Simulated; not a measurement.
**HF/def2-TZVP (core potential) run of RbI (SMILES [Rb][I])**

Wanted: a geometry optimisation of RbI. 

Program for the calculation: unnamed code.

4 further runs of the same task are left out: 1 that didn't finish, 3 set aside as unsound or not needed.

**1. The system as given**

RbI has 2 atoms, charge 0, and is taken as a singlet. As SMILES, `[Rb][I]`. The bond length is the measured one. The run starts from this shape.

Bond lengths: Rb1–I2 3.177 Å.

**2. A geometry optimisation at HF/def2-TZVP (core potential)**

run.yaml

```yaml
basis:
  gaussian:
    orbitals: def2-TZVP
crystal:
  periodic: [false, false, false]
  atoms:
    - symbol: Rb
      position_ang: [0.000000, 0.000000, 0.000000]
    - symbol: I
      position_ang: [0.000000, 0.000000, 3.176879]
hamiltonian:
  xc: hf
accuracy: high
relax:
  max_displacement: 0.1
```

Started as:

```
$ dft run run.yaml --threads 1 --pin off --max-ram 2610MiB --events-out events.jsonl --progress --plain --runs-dir runs
```

What values should one expect? Wanted: total energy at the end; dipole moment; bond length.

Answer, from the run:

Level: HF/def2-TZVP (core potential).

```
               quantity          value
total energy at the end  -320.55737 Eh
          dipole moment        12.86 D
            bond length        3.321 Å
```

**Reading.** At the final geometry: Bond lengths: Rb1–I2 3.321 Å. The optimisation took 4 steps and changed the energy by -0.036 eV. The measured bond length is 3.177 Å (Huber and Herzberg, Constants of Diatomic Molecules); the computed value is 0.144 Å (5 %) too high.

**Sources of the measured values.**

Huber and Herzberg, Constants of Diatomic Molecules quotes, for the gas: bond length 3.17688 Å.

Run time: the run behind this (2 atoms in its input) took 20 s of wall time on one thread of Arm Neoverse V1. The host was shared, and the program was a development build.
